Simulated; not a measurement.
**Ba: single points about a listed cell**

A set of self-consistent runs on Ba under random distortions, further strains and shifts, swapped elements, distortions that keep the symmetry, to map its energy surface near the listed cell.

Program: an electronic-structure code. Level of theory: DFT PBE, scalar-relativistic, plane waves, PAW. These are calculated values, not measurements.

2 further runs of the same task are left out: 2 set aside as unsound or not needed.

## Step 1: The starting structure

It takes space group Im-3m (No. 229, cubic). Conventional cell: a = 5.000 Å, b = 5.000 Å, c = 5.000 Å, α = 90.00°, β = 90.00°, γ = 90.00°. Around Ba (site symmetry m-3m) lie 8 Ba at 4.33 Å.

As a file:

```
Ba
1.0
    -2.50000    2.50000    2.50000
     2.50000   -2.50000    2.50000
     2.50000    2.50000   -2.50000
Ba
1
Cartesian
  0.0000 0.0000 0.0000
```

The structure comes from the Crystallography Open Database.

## Step 2: A distortion that keeps the symmetry

What differs from the listed cell: strain xx, yy, zz, yz, xz, xy = +5.0, +5.0, +5.0, +0.0, +0.0, +0.0 %.

input.yaml

```yaml
crystal:
  lattice:
    - [-2.624375, 2.624375, 2.624375]
    - [2.624375, -2.624375, 2.624375]
    - [2.624375, 2.624375, -2.624375]
  atoms:
    - { symbol: Ba, position: [0.0, 0.0, 0.0] }
basis:
  ecutwfc: 420
kpoints:
  mp_grid: { grid: [12, 12, 12] }
hamiltonian:
  xc: pbe
scf:
  occupations: { method: gaussian, width: 0.1 }
output:
  forces: true
  stress: true
  eigenvalues: true
```

Command:

```sh
dft run input.yaml --threads 1 --pin off --max-ram 1331MiB --backend cpu --events-out ev --progress --plain --runs-dir out
```

Standard output (excerpt; [...] marks lines left out):

```text
Warning: RAYON_NUM_THREADS=1 ignored (pool sized by the plan → 1); use --threads N
[...]
Pseudopotentials: kind: paw
Pseudopotential: Ba, paw, valence charge 10, recommended cutoff 420 eV (normal), Ba.paw
Functional definition: PBE
[...]
Crystal: 1 atoms, lattice volume = 72.300 Å³
Basis set: ecut = 420 eV, 1433 PW (Γ), exchange–correlation on 64×64×64 points (8 copies of the dense FFT grid, shifted against one another)
Bands: 9, of which v1, the nominal top of the filled ones, is band 5 counted from 1 (4 counted from 0)
Symmetry: 48 space group operations
Space group: Im-3m (ITA 229), of the structure as read, at distance tolerance 4.2e-5 Å
k-points: 72 of 1728
[...]
SCF iter   1: F=—  HF=-5949.513866 eV  |F-HF|=—  |Δ(HF+E_count)|=         —  Δρ=7.65e-4  dr2=5.62e-4  ethr=1.77e-3  ⟨swp⟩=7.6  Hψ=6328  notcnv=0
[...]
SCF iter   6: F=-5949.514059 eV  HF=-5949.514059 eV  |F-HF|=7.60e-10  |Δ(HF+E_count)|=   1.48e-8  Δρ=8.83e-7  dr2=8.53e-10  ethr=1.34e-10  ⟨swp⟩=2.7  Hψ=2490  notcnv=0
[...]
SCF converged after 6 iterations
Free energy (F): -5949.514059 eV
[...]
E sigma→0 (E₀):  -5949.510958 eV
Entropy (-TS):   -0.006203 eV (-6.203 meV/atom)
Fermi energy:    4.867408 eV
[...]
--- Forces (eV/Å), atoms counted from 1 ---
  atom   1  Ba    -0.00000000    -0.00000000     0.00000000
[...]
--- Stress (GPa, compression-positive) ---
       -0.950139       0.000000       0.000000
       -0.000000      -0.950139      -0.000000
        0.000000       0.000000      -0.950139
  P = ⅓ Tr σ = -0.9501 GPa (-9.501 kbar)
--- Band table (eV; the first three rows and the last of 72) ---
  k-point 0: bands = ["-24.2551", "-9.2651", "-9.2651", "-9.2651", "2.2092", "6.5432", "6.5432", "6.5432", "7.7712"]
[...]
```

It took 3.6 s on 1 thread of an Arm CPU, shared host; peak memory 0.34 GiB.

## Step 3: A run with other settings

input.yaml: that of step 2 with these lines changed.

```diff
@@ -15,5 +15,9 @@
   occupations: { method: gaussian, width: 0.1 }
+  max_iter: 75
 output:
   forces: true
+  eigenvalues: true
   stress: true
-  eigenvalues: true
+magnetization:
+  spin_polarized: true
+  initial_magnetization: 7
```

Command:

```sh
dft run input.yaml --threads 1 --pin off --max-ram 1331MiB --backend cpu --events-out ev --progress --plain --runs-dir out
```

Standard output (excerpt; [...] marks lines left out):

```text
Warning: RAYON_NUM_THREADS=1 ignored (pool sized by the plan → 1); use --threads N
[...]
[... 3 set-up lines as earlier in the session ...]
[...]
Crystal: 1 atoms, lattice volume = 72.300 Å³
Basis set: ecut = 420 eV, 1433 PW (Γ), exchange–correlation on 64×64×64 points (8 copies of the dense FFT grid, shifted against one another)
Bands: 13, of which v1, the nominal top of the filled ones, is band 5 counted from 1 (4 counted from 0)
[... 2 set-up lines as earlier in the session ...]
Magnetic group: BNS 229.140 (UNI 1642), of the structure as read, at distance tolerance 4.2e-5 Å
k-points: 72 of 1728
[...]
Starting moments: Σ|m| = 7 μB on 1 of 1 site
[...]
SCF iter   1: F=—  HF=-5911.896209 eV  |F-HF|=—  |Δ(HF+E_count)|=         —  Δρ=7.41e-2 (↑7.41e-2 ↓1.54e-2)  dr2=4.87e0  dr2_m=1.32e0  M=7.000 μB ∫|m|=7.000 μB  β_m=1.00  ethr=3.10e-3  ⟨swp⟩=8.3  Hψ=16473  notcnv=0
[...]
WARN: the starting moments were not kept: the SCF closed with an absolute magnetisation of 1.0e-5 μB, where they sum to 7 μB in size (1 site). That is at most 0.1 of that sum. Measured as dr2_m measures the in/out step, that magnetisation stands 4.7e-12 eV from none, at or under the [...]
SCF converged after 14 iterations
Magnetization: -0.0000 μB (5.0000 up, 5.0000 down)
Absolute magnetization: 0.0000 μB (∫|ρ↑−ρ↓|, with the PAW one-centre terms)
Spin contamination: 0.0000 ħ² per cell (⟨S²⟩ above its minimum at these occupations)
Per-site moments (μB) at R_I (Å): [(-3.461890124118556e-6, 1.8750397207218488)]
Free energy (F): -5949.514059 eV
[...]
E sigma→0 (E₀):  -5949.510958 eV
Entropy (-TS):   -0.006203 eV (-6.203 meV/atom)
Fermi energy:    4.867406 eV
[...]
--- Forces (eV/Å), atoms counted from 1 ---
  atom   1  Ba    -0.00000000     0.00000000    -0.00000000
[...]
--- Stress (GPa, compression-positive) ---
       -0.950133       0.000000       0.000000
       -0.000000      -0.950133      -0.000000
       -0.000000      -0.000000      -0.950133
  P = ⅓ Tr σ = -0.9501 GPa (-9.501 kbar)
--- Band table (eV; the first three rows and the last of 144) ---
  k-point 0 ↑: bands = ["-24.2551", "-9.2651", "-9.2651", "-9.2651", "2.2092", "6.5432", "6.5432", "6.5432", "7.7712", "7.7712", "9.8056", "9.8056", "9.8056"]
[...]
```

It took 16 s on 1 thread of an Arm CPU, shared host; peak memory 0.39 GiB.

## Step 4: Can this result be trusted?

The run converged and reported no error, with warnings (seeded moment not kept). Its log warns: «the starting moments were not kept: the SCF closed with an absolute magnetisation of 1.0e-5 μB, where they sum to 7 μB in size (1 site). That is at most 0.1 of that sum ...»

The suspect setting: magnetization.spin_polarized is true; magnetization.initial_magnetization is 7. What could go wrong: unrealistic starting moment. The run ends with a total moment of 0.00 μB. Here it did no harm, as the sound run's energy shows (within 1 meV an atom).

The way back: delete magnetization.spin_polarized and magnetization.initial_magnetization (the default then holds).

| run | ending | energy change | pressure (GPa) | gap (eV) | force (eV/Å) | cycles | time |
| --- | --- | --- | --- | --- | --- | --- | --- |
| step 2 | converged | 0 | -1.0 | 0.00 | 0.00 | 6 | 3.6 s |
| altered | converged | 0.0 meV/atom | -1.0 | 0.00 | 0.00 | 14 | 16 s |

With the changed spin polarisation the energy stays within 0.5 meV/atom: no moment survives, so both runs end on the same non-magnetic state.

## Step 5: Random moves and strain, cell strained

The change: strain xx, yy, zz, yz, xz, xy = +0.7, +2.7, +3.4, +0.2, -0.6, -2.0 %.

input.yaml

```yaml
crystal:
  lattice:
    - [-2.581775, 2.622325, 2.607175]
    - [2.551375, -2.610575, 2.565025]
    - [2.481775, 2.510575, -2.595425]
  atoms:
    - { symbol: Ba, position: [0.0, 0.0, 0.0] }
basis:
  ecutwfc: 420
kpoints:
  mp_grid: { grid: [10, 10, 10] }
hamiltonian:
  xc: pbe
scf:
  occupations: { method: gaussian, width: 0.1 }
output:
  forces: true
  stress: true
  eigenvalues: true
  populations: true
```

Command:

```sh
dft run input.yaml --threads 1 --pin off --max-ram 1331MiB --backend cpu --events-out ev --progress --plain --runs-dir out
```

Standard output (excerpt; [...] marks lines left out):

```text
Warning: RAYON_NUM_THREADS=1 ignored (pool sized by the plan → 1); use --threads N
[...]
[... 3 set-up lines as earlier in the session ...]
[...]
Crystal: 1 atoms, lattice volume = 66.782 Å³
Basis set: ecut = 420 eV, 1323 PW (Γ), exchange–correlation on 64×60×60 points (8 copies of the dense FFT grid, shifted against one another)
Bands: 9, of which v1, the nominal top of the filled ones, is band 5 counted from 1 (4 counted from 0)
Symmetry: 2 space group operations
Space group: P-1 (ITA 2), of the structure as read, at distance tolerance 4.1e-5 Å
k-points: 504 of 1000
[...]
SCF iter   1: F=—  HF=-5949.533790 eV  |F-HF|=—  |Δ(HF+E_count)|=         —  Δρ=8.94e-4  dr2=7.79e-4  ethr=1.77e-3  ⟨swp⟩=7.7  Hψ=45306  notcnv=0
[...]
SCF iter   6: F=-5949.533797 eV  HF=-5949.533797 eV  |F-HF|=9.55e-10  |Δ(HF+E_count)|=   2.11e-8  Δρ=1.21e-6  dr2=1.23e-9  ethr=2.23e-10  ⟨swp⟩=3.1  Hψ=17557  notcnv=0
[...]
SCF converged after 6 iterations
Free energy (F): -5949.533797 eV
[...]
E sigma→0 (E₀):  -5949.530294 eV
Entropy (-TS):   -0.007006 eV (-7.006 meV/atom)
Fermi energy:    5.396604 eV
[...]
--- Forces (eV/Å), atoms counted from 1 ---
  atom   1  Ba     0.00000000     0.00000000     0.00000000
[...]
--- Stress (GPa, compression-positive) ---
       -0.365275       0.354086       0.105608
        0.354086      -0.452956      -0.032648
        0.105608      -0.032648      -0.460419
  P = ⅓ Tr σ = -0.4262 GPa (-4.262 kbar)
--- Band table (eV; the first three rows and the last of 504) ---
  k-point 0: bands = ["-23.5637", "-8.5551", "-8.5427", "-8.5321", "2.7004", "6.9968", "7.2071", "7.3126", "8.4117"]
[...]
--- Löwdin populations: 1 site ---
  site symbol       q [e]
     0     Ba      9.4341
  spilling = 0.056593 (of n_electrons = 10.000000)
```

Run time: 28 s. Hardware: 1 thread of an Arm CPU, shared host; peak memory 0.55 GiB.

Site by site:

| atom | Löwdin electrons |
| --- | --- |
| Ba1 | 9.43 |

The Löwdin counts miss 0.57 of the 10 electrons, which the atomic orbitals do not span, so they are no charges.

## Step 6: A distortion that keeps the symmetry

The change: strain xx, yy, zz, yz, xz, xy = -2.0, -2.0, -2.0, +0.0, +0.0, +0.0 %.

input.yaml

```yaml
crystal:
  lattice:
    - [-2.4508, 2.4508, 2.4508]
    - [2.4508, -2.4508, 2.4508]
    - [2.4508, 2.4508, -2.4508]
  atoms:
    - { symbol: Ba, position: [0.0, 0.0, 0.0] }
basis:
  ecutwfc: 420
kpoints:
  mp_grid: { grid: [12, 12, 12] }
hamiltonian:
  xc: pbe
scf:
  occupations: { method: gaussian, width: 0.1 }
output:
  forces: true
  stress: true
  eigenvalues: true
```

Command:

```sh
dft run input.yaml --threads 1 --pin off --max-ram 1331MiB --backend cpu --events-out ev --progress --plain --runs-dir out
```

Standard output (excerpt; [...] marks lines left out):

```text
Warning: RAYON_NUM_THREADS=1 ignored (pool sized by the plan → 1); use --threads N
[...]
[... 3 set-up lines as earlier in the session ...]
[...]
Crystal: 1 atoms, lattice volume = 58.882 Å³
Basis set: ecut = 420 eV, 1157 PW (Γ), exchange–correlation on 60×60×60 points (8 copies of the dense FFT grid, shifted against one another)
Bands: 9, of which v1, the nominal top of the filled ones, is band 5 counted from 1 (4 counted from 0)
[... 1 set-up line as earlier in the session ...]
Space group: Im-3m (ITA 229), of the structure as read, at distance tolerance 3.9e-5 Å
k-points: 72 of 1728
[...]
SCF iter   1: F=—  HF=-5949.534194 eV  |F-HF|=—  |Δ(HF+E_count)|=         —  Δρ=1.13e-3  dr2=1.09e-3  ethr=1.77e-3  ⟨swp⟩=7.6  Hψ=6388  notcnv=0
[...]
SCF iter   6: F=-5949.534355 eV  HF=-5949.534355 eV  |F-HF|=9.25e-10  |Δ(HF+E_count)|=   1.53e-8  Δρ=1.87e-6  dr2=2.65e-9  ethr=7.52e-10  ⟨swp⟩=3.1  Hψ=2750  notcnv=0
[...]
SCF converged after 6 iterations
Free energy (F): -5949.534355 eV
[...]
E sigma→0 (E₀):  -5949.531172 eV
Entropy (-TS):   -0.006367 eV (-6.367 meV/atom)
Fermi energy:    6.353069 eV
[...]
--- Forces (eV/Å), atoms counted from 1 ---
  atom   1  Ba     0.00000000     0.00000000     0.00000000
[...]
--- Stress (GPa, compression-positive) ---
        0.669383      -0.000000      -0.000000
        0.000000       0.669383      -0.000000
       -0.000000      -0.000000       0.669383
  P = ⅓ Tr σ = 0.6694 GPa (6.694 kbar)
--- Band table (eV; the first three rows and the last of 72) ---
  k-point 0: bands = ["-22.3983", "-7.3069", "-7.3069", "-7.3069", "3.5891", "8.2722", "8.2722", "8.2722", "9.7634"]
[...]
```

It took 2.7 s on 1 thread of an Arm CPU, shared host; peak memory 0.33 GiB.

## Step 7: Changed: mp_grid.grid [18, 18, 18]

input.yaml: that of step 6 with these lines changed.

```diff
@@ -10,3 +10,3 @@
 kpoints:
-  mp_grid: { grid: [12, 12, 12] }
+  mp_grid: { grid: [18, 18, 18] }
 hamiltonian:
@@ -17,3 +17,3 @@
   forces: true
+  eigenvalues: true
   stress: true
-  eigenvalues: true
```

Command:

```sh
dft run input.yaml --threads 1 --pin off --max-ram 1331MiB --backend cpu --events-out ev --progress --plain --runs-dir out
```

Standard output (excerpt; [...] marks lines left out):

```text
Warning: RAYON_NUM_THREADS=1 ignored (pool sized by the plan → 1); use --threads N
[...]
[... 3 set-up lines as earlier in the session ...]
[...]
Crystal: 1 atoms, lattice volume = 58.882 Å³
Basis set: ecut = 420 eV, 1157 PW (Γ), exchange–correlation on 60×60×60 points (8 copies of the dense FFT grid, shifted against one another)
Bands: 9, of which v1, the nominal top of the filled ones, is band 5 counted from 1 (4 counted from 0)
[... 2 set-up lines as earlier in the session ...]
k-points: 195 of 5832
[...]
SCF iter   1: F=—  HF=-5949.534149 eV  |F-HF|=—  |Δ(HF+E_count)|=         —  Δρ=1.16e-3  dr2=1.12e-3  ethr=1.77e-3  ⟨swp⟩=7.6  Hψ=17446  notcnv=0
[...]
SCF iter   6: F=-5949.534358 eV  HF=-5949.534358 eV  |F-HF|=1.25e-9  |Δ(HF+E_count)|=   1.45e-8  Δρ=1.72e-6  dr2=2.21e-9  ethr=6.33e-10  ⟨swp⟩=3.2  Hψ=7380  notcnv=0
[...]
SCF converged after 6 iterations
Free energy (F): -5949.534358 eV
[...]
E sigma→0 (E₀):  -5949.531428 eV
Entropy (-TS):   -0.005858 eV (-5.858 meV/atom)
Fermi energy:    6.343001 eV
[...]
--- Forces (eV/Å), atoms counted from 1 ---
  atom   1  Ba     0.00000000    -0.00000000     0.00000000
[...]
--- Stress (GPa, compression-positive) ---
        0.690397       0.000000       0.000000
        0.000000       0.690397      -0.000000
        0.000000       0.000000       0.690397
  P = ⅓ Tr σ = 0.6904 GPa (6.904 kbar)
--- Band table (eV; the first three rows and the last of 195) ---
  k-point 0: bands = ["-22.3982", "-7.3068", "-7.3068", "-7.3068", "3.5887", "8.2716", "8.2716", "8.2716", "9.7639"]
[...]
```

It took 7 s on 1 thread of an Arm CPU, shared host; peak memory 0.39 GiB.

| run | ending | energy change | pressure (GPa) | gap (eV) | force (eV/Å) | cycles | time |
| --- | --- | --- | --- | --- | --- | --- | --- |
| step 6 | converged | 0 | 0.7 | 0.00 | 0.00 | 6 | 2.7 s |
| variant | converged | 0.0 meV/atom | 0.7 | 0.00 | 0.00 | 6 | 7 s |

Changing the k-point mesh hardly moves the energy: 0.0 meV/atom. Cost: 7 s against 2.7 s.

## Step 8: A distortion of lower symmetry

The change: strain xx, yy, zz, yz, xz, xy = +1.8, -4.2, +1.8, +0.0, +0.0, +0.0 %.

input.yaml

```yaml
crystal:
  lattice:
    - [-2.54375, 2.39375, 2.54375]
    - [2.54375, -2.39375, 2.54375]
    - [2.54375, 2.39375, -2.54375]
  atoms:
    - { symbol: Ba, position: [0.0, 0.0, 0.0] }
basis:
  ecutwfc: 420
kpoints:
  mp_grid: { grid: [10, 10, 10] }
hamiltonian:
  xc: pbe
scf:
  occupations: { method: gaussian, width: 0.1 }
output:
  forces: true
  stress: true
  eigenvalues: true
  write_density: true
  write_potential: true
  elf: true
  volumetric_format: npy
```

Command:

```sh
dft run input.yaml --threads 1 --pin off --max-ram 1331MiB --backend cpu --events-out ev --progress --plain --runs-dir out
```

Standard output:

```text
Warning: RAYON_NUM_THREADS=1 ignored (pool sized by the plan → 1); use --threads N
Engine: dft, aarch64-unknown-linux-gnu
[... 3 set-up lines as earlier in the session ...]
  parameter kappa = 0.804
  parameter beta = 0.06672455060314922
  exchange = pbe_x(kappa = kappa, mu = beta*pi^2/3)
  correlation = pbe_c(beta = beta)
Crystal: 1 atoms, lattice volume = 61.957 Å³
Basis set: ecut = 420 eV, 1185 PW (Γ), exchange–correlation on 60×60×60 points (8 copies of the dense FFT grid, shifted against one another)
Bands: 9, of which v1, the nominal top of the filled ones, is band 5 counted from 1 (4 counted from 0)
Symmetry: 16 space group operations
Space group: I4/mmm (ITA 139), of the structure as read, at distance tolerance 4.0e-5 Å
k-points: 102 of 1000
Non-local potential: Ba, projectors of the file, l = 0: 3, l = 1: 2, l = 2: 2, l = 3: 2
PAW form: soft (Blöchl's): semilocal exchange-correlation on the pseudo side does not see the compensation charge
PAW one-centre angular grid: Ba, 194 points (default); XC on 64 Gauss nodes
Initial density: superposition of atomic densities (neutral atoms: chi_scale 0, normalization atom), corrected by the library's trained network
Initial wavefunctions: pseudopotential atomic-orbital guess
Functional: x = pbe(κ = 0.804, μ = 0.2195149727645171), c = pbe(β = 0.06672455060314922)
SCF iter   1: F=—  HF=-5949.538814 eV  |F-HF|=—  |Δ(HF+E_count)|=         —  Δρ=1.03e-3  dr2=9.74e-4  ethr=1.77e-3  ⟨swp⟩=7.5  Hψ=9050  notcnv=0
preconditioner: auto → Kerker (q_TF=auto, 2.013 Å⁻¹)  [metal: Δε(μ)=0.014 eV  Ē_g=2.800 eV  σ=0.100 eV  W_gap=0.08  n_scr=12 (ndim 8)  ℏωp=6.7 eV  f_vac=0.000  D(μ)=1.48/eV (n_scr^D=12)]
SCF iter   2: F=—  HF=-5949.538874 eV  |F-HF|=—  |Δ(HF+E_count)|=   5.97e-5  Δρ=7.21e-4  dr2=5.04e-4  ethr=9.74e-6  ⟨swp⟩=2.4  Hψ=2073  notcnv=0
SCF iter   3: F=—  HF=-5949.538900 eV  |F-HF|=—  |Δ(HF+E_count)|=   2.64e-5  Δρ=1.18e-4  dr2=1.06e-5  ethr=5.04e-6  ⟨swp⟩=2.9  Hψ=1430  notcnv=0
SCF iter   4: F=—  HF=-5949.538903 eV  |F-HF|=—  |Δ(HF+E_count)|=   2.66e-6  Δρ=5.45e-5  dr2=1.01e-6  ethr=1.06e-7  ⟨swp⟩=2.7  Hψ=1442  notcnv=0
iter 5 did not close the SCF: its close was put off for the readings that it lacked (scf_convergence_deferred on its scf_iter line)
SCF iter   5: F=-5949.538904 eV  HF=-5949.538904 eV  |F-HF|=1.41e-8  |Δ(HF+E_count)|=   1.15e-6  Δρ=7.19e-6  dr2=3.51e-8  ethr=1.01e-8  ⟨swp⟩=2.0  Hψ=1334  notcnv=0
SCF iter   6: F=-5949.538904 eV  HF=-5949.538904 eV  |F-HF|=1.32e-9  |Δ(HF+E_count)|=   1.86e-8  Δρ=1.34e-6  dr2=1.27e-9  ethr=3.51e-10  ⟨swp⟩=6.2  Hψ=5406  notcnv=0
SCF 1 converged in 6 iterations: F = -5949.538904 eV  dr2 = 1.27e-9
SCF converged after 6 iterations
Free energy (F): -5949.538904 eV
Harris-Foulkes:  -5949.538904 eV  (|F-HF|=1.32e-9)
Internal energy: -5949.531522 eV  (E = F + TS)
E sigma→0 (E₀):  -5949.535213 eV
Entropy (-TS):   -0.007382 eV (-7.382 meV/atom)
Fermi energy:    5.947440 eV
--- Per-component energies (eV) ---
  E_band       = -83.405121
  E_kinetic    = 166.517343
  E_local      = -372.891976  (includes V_loc(G=0)·N_el)
  E_nonlocal   = 57.126419
  E_hartree    = 117.639416
  E_xc         = -166.567504
  E_vxc        = -133.658827  (∫ρ·V_xc dr)
  E_paw        = -5225.838479  (= ΣΔE_a)
  E_vpaw       = -35.777143  (= ΣTr[D̂ρ^β])
  E_aug_tail   = -0.000002  (compensation charges beyond the density's cutoff)
  E_ewald      = -525.516739
  E_smearing   = -0.007382  (= −TS)
  E_closure    = -0.000000  (closes the sum)
  Σ components = -5949.538904   (vs F -5949.538904, Δ=0.00e0)
--- Forces (eV/Å), atoms counted from 1 ---
  atom   1  Ba    -0.00000000     0.00000000     0.00000000
  max |Σ_I F_I| component: 2.47e-32 eV/Å
--- Stress (GPa, compression-positive) ---
        0.075546       0.000000       0.000000
       -0.000000       0.422949      -0.000000
        0.000000       0.000000       0.075546
  P = ⅓ Tr σ = 0.1913 GPa (1.913 kbar)
--- Band table (eV; the first three rows and the last of 102) ---
  k-point 0: bands = ["-22.8783", "-7.8212", "-7.8212", "-7.8183", "3.2121", "7.5781", "7.9604", "7.9604", "8.9467"]
  k-point 1: bands = ["-22.8738", "-7.8696", "-7.8370", "-7.8213", "3.4061", "7.5300", "7.8253", "8.0137", "8.8859"]
  k-point 2: bands = ["-22.8619", "-7.9963", "-7.8779", "-7.8253", "3.9300", "7.2127", "7.3731", "8.4915", "8.9683"]
  k-point 101: bands = ["-22.7980", "-8.1739", "-8.1739", "-8.1149", "5.3525", "5.4478", "9.8780", "9.8780", "10.3828"]
```

Run time: 5.9 s. Hardware: 1 thread of an Arm CPU, shared host; peak memory 0.33 GiB.

Axes a, b and c in the maps are those of this run's conventional cell (a, b, c = 5.088, 5.088, 4.787 Å).

Density in a lattice plane of the grid's cell (edges 5.09 and 4.79 Å, at 0.000 of the third edge), which holds Ba.

Values in e/Å³, 12 rows by 12 columns:
```
0.91 1.33 0.93 0.23 0.06 0.04 0.04 0.04 0.06 0.23 0.93 1.33
1.26 1.01 0.43 0.12 0.05 0.04 0.04 0.04 0.05 0.12 0.43 1.01
0.37 0.28 0.13 0.06 0.04 0.04 0.04 0.04 0.04 0.06 0.13 0.28
0.09 0.08 0.05 0.04 0.04 0.04 0.04 0.04 0.04 0.04 0.05 0.08
0.05 0.04 0.04 0.04 0.04 0.04 0.04 0.04 0.04 0.04 0.04 0.04
0.04 0.04 0.04 0.04 0.04 0.04 0.04 0.04 0.04 0.04 0.04 0.04
0.05 0.04 0.04 0.04 0.04 0.04 0.04 0.04 0.04 0.04 0.04 0.04
0.09 0.08 0.05 0.04 0.04 0.04 0.04 0.04 0.04 0.04 0.05 0.08
0.37 0.28 0.13 0.06 0.04 0.04 0.04 0.04 0.04 0.06 0.13 0.28
1.26 1.01 0.43 0.12 0.05 0.04 0.04 0.04 0.05 0.12 0.43 1.01
0.91 1.33 0.93 0.23 0.06 0.04 0.04 0.04 0.06 0.23 0.93 1.33
0.19 0.97 1.14 0.30 0.07 0.04 0.04 0.04 0.07 0.30 1.14 0.97
```
Columns run along the first of these edges and rows up along the second, over one cell in 12 and 12 even steps from the bottom left corner. Atoms in the plane (fractional): Ba at (0.00, 0.00).

ELF in the same plane.

Values, 12 rows by 12 columns:
```
0.20 0.66 0.86 0.48 0.13 0.31 0.52 0.31 0.13 0.48 0.86 0.67
0.87 0.87 0.71 0.23 0.13 0.37 0.54 0.37 0.13 0.23 0.71 0.87
0.70 0.57 0.25 0.10 0.20 0.45 0.54 0.45 0.20 0.10 0.25 0.57
0.16 0.13 0.11 0.18 0.36 0.50 0.54 0.50 0.36 0.18 0.11 0.13
0.20 0.22 0.28 0.40 0.49 0.52 0.52 0.52 0.49 0.40 0.28 0.22
0.39 0.41 0.46 0.50 0.52 0.52 0.51 0.52 0.52 0.50 0.46 0.41
0.20 0.22 0.28 0.40 0.49 0.52 0.52 0.52 0.49 0.40 0.28 0.22
0.16 0.13 0.11 0.18 0.36 0.50 0.54 0.50 0.36 0.18 0.11 0.13
0.70 0.57 0.25 0.10 0.20 0.45 0.54 0.45 0.20 0.10 0.25 0.57
0.87 0.87 0.71 0.23 0.13 0.37 0.54 0.37 0.13 0.23 0.71 0.87
0.20 0.67 0.86 0.48 0.13 0.31 0.52 0.31 0.13 0.48 0.86 0.66
0.05 0.27 0.87 0.58 0.15 0.29 0.51 0.29 0.15 0.58 0.87 0.27
```
Columns run along the first of these edges and rows up along the second, over one cell in 12 and 12 even steps from the bottom left corner. Atoms in the plane (fractional): Ba at (0.00, 0.00).

Both are smooth fields of the valence electrons: close to the nuclei they are not physical.

The highest ELF values outside the cores: 0.54 between the atoms, 2.8 Å from Ba.

[end of part 1 of 2]
